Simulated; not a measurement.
# Rb: a listed cell, distorted in several ways

Aim: see how energy, forces, stress and gap of Rb answer to further strains and shifts. Nothing is relaxed unless a step says so.

Computed with an electronic-structure code (DFT PBEsol, scalar-relativistic, plane waves, PAW, unless a step's input says otherwise).

## 1. The starting structure

Symmetry: Cmcm, No. 63, orthorhombic system. The conventional cell has a = 5.076 Å, b = 8.889 Å, c = 8.448 Å, α = 90.00°, β = 90.00°, γ = 90.00°.

Coordinates:

```
Rb
1.0
     2.53818   -4.44472    0.00000
     2.53818    4.44472    0.00000
     0.00000    0.00000    8.44800
Rb
2
Direct
  0.83971 0.16029 0.75000
  0.16029 0.83971 0.25000
```

The structure comes from the Materials Project (structure only).

## 2. A distortion of lower symmetry

Against the listed cell: strain xx, yy, zz, yz, xz, xy = -2.6, -1.5, +0.9, -0.1, +0.0, +0.0 %; atoms moved by 0.15 Å root mean square, at most 0.15 Å.

File input.yaml:

```yaml
crystal:
  lattice:
    - [2.4709145891, -4.3769370156, 0.0036891168]
    - [2.4709145891, 4.3769370156, -0.0036891168]
    - [0.0, -0.0070118423, 8.5251330656]
  atoms:
    - { symbol: Rb, position: [0.8402043548, 0.1597956452, 0.7677480932] }
    - { symbol: Rb, position: [0.1597956452, 0.8402043548, 0.2322519068] }
basis:
  ecutwfc: 420
kpoints:
  mp_grid: { grid: [8, 8, 6] }
hamiltonian:
  xc: pbesol
scf:
  occupations: { method: gaussian, width: 0.1 }
output:
  forces: true
  stress: true
  eigenvalues: true
  populations: true
  write_density: true
  write_potential: true
  elf: true
  volumetric_format: npy
```

The run is started by

```console
> dft run input.yaml --threads 1 --pin off --max-ram 1331MiB --backend cpu --events-out ev --progress --plain --runs-dir out
```

What it wrote:

```text
Warning: RAYON_NUM_THREADS=1 ignored (pool sized by the plan → 1); use --threads N
Engine: dft, aarch64-unknown-linux-gnu
Pseudopotentials: kind: paw
Pseudopotential: Rb, paw, valence charge 9, recommended cutoff 420 eV (normal), Rb.paw
Functional definition: PBEsol
  exchange = pbesol_x
  correlation = pbesol_c
Crystal: 2 atoms, lattice volume = 184.399 Å³
Basis set: ecut = 420 eV, 3605 PW (Γ), exchange–correlation on 72×72×120 points (8 copies of the dense FFT grid, shifted against one another)
Bands: 13, of which v1, the nominal top of the filled ones, is band 9 counted from 1 (8 counted from 0)
Symmetry: 4 space group operations
Space group: C2/m (ITA 12), of the structure as read, at distance tolerance 5.7e-5 Å
k-points: 114 of 384
Non-local potential: Rb, projectors of the file, l = 0: 3, l = 1: 2, l = 2: 2
PAW form: soft (Blöchl's): semilocal exchange-correlation on the pseudo side does not see the compensation charge
PAW frozen core: Rb, regenerated for the run's functional, and the local potential with it (the file was generated under x = pbe(κ = 0.804, μ = 0.2195149727645171), c = pbe(β = 0.06672455060314922))
PAW one-centre angular grid: Rb, 110 points (default); XC on 64 Gauss nodes
Initial density: superposition of atomic densities (neutral atoms: chi_scale 0, normalization atom), corrected by the library's trained network
Initial wavefunctions: pseudopotential atomic-orbital guess
Functional: x = pbesol(κ = 0.804, μ = 0.12345679012345678), c = pbesol(β = 0.046)
SCF iter   1: F=—  HF=-6433.963488 eV  |F-HF|=—  |Δ(HF+E_count)|=         —  Δρ=6.60e-4  dr2=9.07e-4  ethr=1.77e-3  ⟨swp⟩=7.5  Hψ=9854  notcnv=0
preconditioner: auto → Kerker (q_TF=auto, 1.851 Å⁻¹)  [metal: Δε(μ)=0.044 eV  Ē_g=2.248 eV  σ=0.100 eV  W_gap=0.23  n_scr=22 (ndim 8)  ℏωp=3.9 eV  f_vac=0.000  D(μ)=2.31/eV (n_scr^D=10)]
SCF iter   2: F=—  HF=-6433.964333 eV  |F-HF|=—  |Δ(HF+E_count)|=   8.45e-4  Δρ=3.13e-4  dr2=2.79e-4  ethr=5.04e-6  ⟨swp⟩=3.1  Hψ=3840  notcnv=0
SCF iter   3: F=—  HF=-6433.964377 eV  |F-HF|=—  |Δ(HF+E_count)|=   4.42e-5  Δρ=1.22e-4  dr2=9.28e-5  ethr=1.55e-6  ⟨swp⟩=1.5  Hψ=1828  notcnv=0
SCF iter   4: F=—  HF=-6433.964343 eV  |F-HF|=—  |Δ(HF+E_count)|=   3.38e-5  Δρ=4.52e-5  dr2=1.46e-5  ethr=5.16e-7  ⟨swp⟩=1.0  Hψ=1473  notcnv=0
SCF iter   5: F=—  HF=-6433.964346 eV  |F-HF|=—  |Δ(HF+E_count)|=   2.80e-6  Δρ=1.06e-5  dr2=3.07e-7  ethr=8.10e-8  ⟨swp⟩=1.4  Hψ=1653  notcnv=0
SCF iter   6: F=-6433.964346 eV  HF=-6433.964346 eV  |F-HF|=3.77e-8  |Δ(HF+E_count)|=   2.82e-7  Δρ=2.97e-6  dr2=7.78e-8  ethr=5.56e-10  ⟨swp⟩=11.0  Hψ=12656  notcnv=0
SCF 1 converged in 6 iterations: F = -6433.964346 eV  dr2 = 7.78e-8
SCF converged after 6 iterations
Free energy (F): -6433.964346 eV
Harris-Foulkes:  -6433.964346 eV  (|F-HF|=3.77e-8)
Internal energy: -6433.952821 eV  (E = F + TS)
E sigma→0 (E₀):  -6433.958584 eV
Entropy (-TS):   -0.011525 eV (-5.763 meV/atom)
Fermi energy:    1.821978 eV
--- Per-component energies (eV) ---
  E_band       = -239.415756
  E_kinetic    = 381.556885
  E_local      = -1433.365262  (includes V_loc(G=0)·N_el)
  E_nonlocal   = 350.253911
  E_hartree    = 403.385304
  E_xc         = -255.386199
  E_vxc        = -268.378033  (∫ρ·V_xc dr)
  E_paw        = -5138.547425  (= ΣΔE_a)
  E_vpaw       = -76.257275  (= ΣTr[D̂ρ^β])
  E_aug_tail   = -0.000002  (compensation charges beyond the density's cutoff)
  E_ewald      = -742.097374
  E_core_change = 0.247341  (= ΣΔE_core)
  E_smearing   = -0.011525  (= −TS)
  E_closure    = 0.000000  (closes the sum)
  Σ components = -6433.964346   (vs F -6433.964346, Δ=0.00e0)
--- Forces (eV/Å), atoms counted from 1 ---
  atom   1  Rb     0.00000000     0.00233799    -0.08468427
  atom   2  Rb     0.00000000    -0.00233799     0.08468427
  max |Σ_I F_I| component: 0.00e0 eV/Å
--- Stress (GPa, compression-positive) ---
       -0.036824       0.000000       0.000000
        0.000000      -0.051224      -0.002838
        0.000000      -0.002838      -0.277320
  P = ⅓ Tr σ = -0.1218 GPa (-1.218 kbar)
--- Band table (eV; the first three rows and the last of 114) ---
  k-point 0: bands = ["-27.0376", "-27.0340", "-11.1730", "-11.0956", "-11.0910", "-11.0846", "-11.0818", "-11.0810", "-0.1379", "1.8388", "2.3625", "5.2196", "5.2377"]
  k-point 1: bands = ["-27.0374", "-27.0341", "-11.1683", "-11.0950", "-11.0906", "-11.0894", "-11.0824", "-11.0815", "-0.0669", "1.4549", "2.7702", "5.0349", "5.2362"]
  k-point 2: bands = ["-27.0371", "-27.0344", "-11.1566", "-11.1016", "-11.0935", "-11.0896", "-11.0838", "-11.0825", "0.1396", "0.9475", "3.3519", "4.5904", "5.2522"]
  k-point 113: bands = ["-27.0333", "-27.0328", "-11.1785", "-11.1741", "-11.1109", "-11.1085", "-11.1037", "-11.0981", "2.1900", "2.2066", "2.7274", "2.7283", "4.1559"]
--- Löwdin populations: 2 sites ---
  site symbol       q [e]
     0     Rb      8.9710
     1     Rb      8.9710
  spilling = 0.003218 (of n_electrons = 18.000000)
```

It took 32 s on 1 thread of an Arm CPU, shared host; peak memory 0.56 GiB.

By site:

```
atom  Löwdin electrons
 Rb1              8.97
 Rb2              8.97
```

Axes a, b and c in the maps are those of this run's conventional cell (a, b, c = 8.754, 4.942, 8.525 Å).

Density in a lattice plane of the grid's cell (edges 8.75 and 8.53 Å, at 0.000 of the third edge), which holds Rb.

Ten even steps from ' ' (0.01 e/Å³) to '@' (2.07 e/Å³):
```
                                                
      ......                                    
    --**##++::                                  
  ::##@@%%@@++..                                
  ::%%%%**@@++..                                
  ..==%%@@##--                                  
    ..::::::                                    
                                                
                                                
                                                
                                                
                                                
                                      ::::::..  
                                    --##@@%%==..
                                  ..++@@**%%%%::
                                  ..++@@%%@@##::
                                    ::++##**--  
                                      ......    
                                                
                                                
```
Columns run along the first of these edges and rows up along the second, over one cell in 24 and 20 even steps from the bottom left corner. Atoms in the plane (fractional): Rb at (0.16, 0.77), Rb at (0.84, 0.23).

ELF in the same plane.

Ten even steps from ' ' (0.04) to '@' (0.88):
```
        ..        ::====++==========----::::::..
  ..==##%%**--      --========--======++++==::  
  **@@@@@@@@@@==    ..====----::::--==++++==..  
::%%@@**::%%@@##..  ..--==--::::::::--==++--    
--@@@@==  **@@##..  ..--==--::....::--====--    
..##@@@@@@@@@@++    ..--==--::::::::--==++--    
  --##@@@@%%**..    ::--==----::::--====++==..  
    ..::--::      ..----==--------======++==--  
..              ..::--====--==========--------::
::::..    ....::----==------==----::....    ..::
..::--------==========--====--::..              
    --==++======--------==----..      ::--::..  
    ..==++====--::::----==--::    ..**%%@@@@##--
..    --++==--::::::::--==--..    ++@@@@@@@@@@##
--    --====--::....::--==--..  ..##@@**  ==@@@@
::    --++==--::::::::--==--..  ..##@@%%::**@@%%
    ..==++++==--::::----====..    ==@@@@@@@@@@**
    ::==++++======--========--      --**%%##==..
  ..::::::----==========++====::        ..      
....          ..--====++++++====--..          ..
```
Columns run along the first of these edges and rows up along the second, over one cell in 24 and 20 even steps from the bottom left corner. Atoms in the plane (fractional): Rb at (0.16, 0.77), Rb at (0.84, 0.23).

Both are smooth fields of the valence electrons: close to the nuclei they are not physical.

Sizes of the forces (eV/Å): Rb1 0.08, Rb2 0.08.

## 3. A change within a subgroup

The change: strain xx, yy, zz, yz, xz, xy = -1.0, -7.6, -2.3, +0.0, +0.0, -2.4 %; atoms moved by 0.25 Å root mean square, at most 0.25 Å.

File input.yaml:

```yaml
crystal:
  lattice:
    - [2.6220197261, -4.1673787647, 0.0]
    - [2.4052952286, 4.0436172902, 0.0]
    - [0.0, 0.0, 8.2539521757]
  atoms:
    - { symbol: Rb, position: [0.8921402682, 0.2055533688, 0.75] }
    - { symbol: Rb, position: [0.1078597318, 0.7944466312, 0.25] }
basis:
  ecutwfc: 420
kpoints:
  mp_grid: { grid: [8, 10, 6] }
hamiltonian:
  xc: pbesol
scf:
  occupations: { method: gaussian, width: 0.1 }
output:
  forces: true
  stress: true
  eigenvalues: true
```

The run is started by

```console
> dft run input.yaml --threads 1 --pin off --max-ram 1331MiB --backend cpu --events-out ev --progress --plain --runs-dir out
```

What it wrote:

```text
Warning: RAYON_NUM_THREADS=1 ignored (pool sized by the plan → 1); use --threads N
[... 6 set-up lines as earlier in the session ...]
Crystal: 2 atoms, lattice volume = 170.248 Å³
Basis set: ecut = 420 eV, 3333 PW (Γ), exchange–correlation on 72×64×120 points (8 copies of the dense FFT grid, shifted against one another)
Bands: 13, of which v1, the nominal top of the filled ones, is band 9 counted from 1 (8 counted from 0)
[... 1 set-up line as earlier in the session ...]
Space group: P21/m (ITA 11), of the structure as read, at distance tolerance 5.5e-5 Å
k-points: 168 of 480
[... 7 set-up lines as earlier in the session ...]
SCF iter   1: F=—  HF=-6433.968109 eV  |F-HF|=—  |Δ(HF+E_count)|=         —  Δρ=6.94e-4  dr2=7.16e-4  ethr=1.77e-3  ⟨swp⟩=7.5  Hψ=14555  notcnv=0
preconditioner: auto → Kerker (q_TF=auto, 1.876 Å⁻¹)  [metal: Δε(μ)=0.005 eV  Ē_g=2.307 eV  σ=0.100 eV  W_gap=0.03  n_scr=22 (ndim 8)  ℏωp=4.0 eV  f_vac=0.000  D(μ)=2.03/eV (n_scr^D=4)]
SCF iter   2: F=—  HF=-6433.968755 eV  |F-HF|=—  |Δ(HF+E_count)|=   6.46e-4  Δρ=3.58e-4  dr2=3.86e-4  ethr=3.98e-6  ⟨swp⟩=3.0  Hψ=5704  notcnv=0
SCF iter   3: F=—  HF=-6433.968847 eV  |F-HF|=—  |Δ(HF+E_count)|=   9.14e-5  Δρ=1.32e-4  dr2=7.62e-5  ethr=2.14e-6  ⟨swp⟩=2.1  Hψ=3608  notcnv=0
SCF iter   4: F=—  HF=-6433.968816 eV  |F-HF|=—  |Δ(HF+E_count)|=   3.08e-5  Δρ=3.77e-5  dr2=7.62e-6  ethr=4.23e-7  ⟨swp⟩=1.0  Hψ=2171  notcnv=0
SCF iter   5: F=—  HF=-6433.968818 eV  |F-HF|=—  |Δ(HF+E_count)|=   2.12e-6  Δρ=1.37e-5  dr2=2.76e-7  ethr=4.23e-8  ⟨swp⟩=1.6  Hψ=2610  notcnv=0
SCF iter   6: F=-6433.968818 eV  HF=-6433.968818 eV  |F-HF|=8.11e-9  |Δ(HF+E_count)|=   1.83e-7  Δρ=2.48e-6  dr2=1.58e-8  ethr=5.56e-10  ⟨swp⟩=6.8  Hψ=12286  notcnv=0
SCF 1 converged in 6 iterations: F = -6433.968818 eV  dr2 = 1.58e-8
SCF converged after 6 iterations
Free energy (F): -6433.968818 eV
Harris-Foulkes:  -6433.968818 eV  (|F-HF|=8.11e-9)
Internal energy: -6433.958658 eV  (E = F + TS)
E sigma→0 (E₀):  -6433.963738 eV
Entropy (-TS):   -0.010161 eV (-5.080 meV/atom)
Fermi energy:    2.162137 eV
--- Per-component energies (eV) ---
  E_band       = -232.905883
  E_kinetic    = 381.833501
  E_local      = -1395.524198  (includes V_loc(G=0)·N_el)
  E_nonlocal   = 350.401772
  E_hartree    = 387.667902
  E_xc         = -255.603590
  E_vxc        = -268.674350  (∫ρ·V_xc dr)
  E_paw        = -5138.570732  (= ΣΔE_a)
  E_vpaw       = -76.278608  (= ΣTr[D̂ρ^β])
  E_aug_tail   = -0.000002  (compensation charges beyond the density's cutoff)
  E_ewald      = -764.410652
  E_core_change = 0.247341  (= ΣΔE_core)
  E_smearing   = -0.010161  (= −TS)
  E_closure    = -0.000000  (closes the sum)
  Σ components = -6433.968818   (vs F -6433.968818, Δ=0.00e0)
--- Forces (eV/Å), atoms counted from 1 ---
  atom   1  Rb    -0.02701696     0.01181202     0.00000000
  atom   2  Rb     0.02701696    -0.01181202     0.00000000
  max |Σ_I F_I| component: 3.47e-18 eV/Å
--- Stress (GPa, compression-positive) ---
       -0.033718       0.174141       0.000000
        0.174141       0.249931       0.000000
        0.000000       0.000000       0.016551
  P = ⅓ Tr σ = 0.0776 GPa (0.776 kbar)
--- Band table (eV; the first three rows and the last of 168) ---
  k-point 0: bands = ["-26.6666", "-26.6614", "-10.8254", "-10.7174", "-10.7106", "-10.7098", "-10.7036", "-10.6951", "0.0937", "2.1909", "2.7585", "5.3396", "5.5667"]
  k-point 1: bands = ["-26.6662", "-26.6618", "-10.8176", "-10.7170", "-10.7137", "-10.7097", "-10.7077", "-10.6965", "0.1725", "1.7917", "3.1744", "5.2508", "5.5506"]
  k-point 2: bands = ["-26.6653", "-26.6627", "-10.7961", "-10.7363", "-10.7119", "-10.7097", "-10.7087", "-10.7005", "0.4035", "1.2483", "3.7769", "4.9127", "5.5169"]
  k-point 167: bands = ["-26.6587", "-26.6587", "-10.8380", "-10.8380", "-10.7427", "-10.7427", "-10.7306", "-10.7306", "2.6354", "2.6354", "3.2953", "3.2953", "4.5186"]
```

It took 29 s on 1 thread of an Arm CPU, shared host; peak memory 0.63 GiB.

## 4. Summary of results

| step | case | energy (meV/atom) | pressure (GPa) | largest force (eV/Å) | gap on the mesh (eV) |
| --- | --- | --- | --- | --- | --- |
| 2 | a distortion of lower symmetry | +0.0 | -0.1 | 0.08 | 0.00 |
| 3 | a change within a subgroup | -2.6* | 0.1 | 0.03 | 0.00 |

Energies are counted from step 2, with the smearing taken to zero; a star marks another k mesh, which can shift energies by itself, so starred rows don't rank against the others. A gap of 0.00 means none on the mesh at this level.

**Reading.** Among the distorted cells of the listed formula and level the largest force, 0.08 eV/Å, comes in step 2, shared by 2 atoms. The distorted cells of the listed formula and level show no gap on the mesh.
